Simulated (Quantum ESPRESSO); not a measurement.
ZrSc, 2 atoms in the cell. The typed cell holds 2 atoms: a = 3.283 Å, b = 3.283 Å, c = 5.155 Å, α = 90.00°, β = 90.00°, γ = 120.00°. The cell comes from a database or a generator and needn't be the stable form of this composition.

```yaml
Program: Quantum ESPRESSO 7.5
Task: relaxation of the atoms
Functional: PBE
Potentials_or_basis: GBRV 1.5 PBE
Cutoff: 612 eV
Density_cutoff: 4898 eV
k_mesh: 5 × 5 × 3
Occupations: fermi-dirac, width 0.1 eV
Spin: no spin polarisation
ASE_optimiser: BFGSLineSearch
Mixing_beta: 0.5
Most_SCF_iterations: 120
SCF_threshold: 4e-10 Ry
```

Potentials or basis: GBRV 1.5 PBE.

Run with:

```console
$ OMP_NUM_THREADS=1 python run.py
```

Hardware: 1 thread of Intel(R) Xeon(R) Platinum 8488C (Sapphire Rapids), with other jobs on the host.

Problem. Estimate the wall time of this run.

Solution. Wall time 120 s on 1 thread of Intel(R) Xeon(R) Platinum 8488C (Sapphire Rapids), with other jobs on the host, peak memory 0.18 GiB. Counts: scf iterations 11, k pools 1, bands 18, ion steps 3, k points 38, g dense 37541.
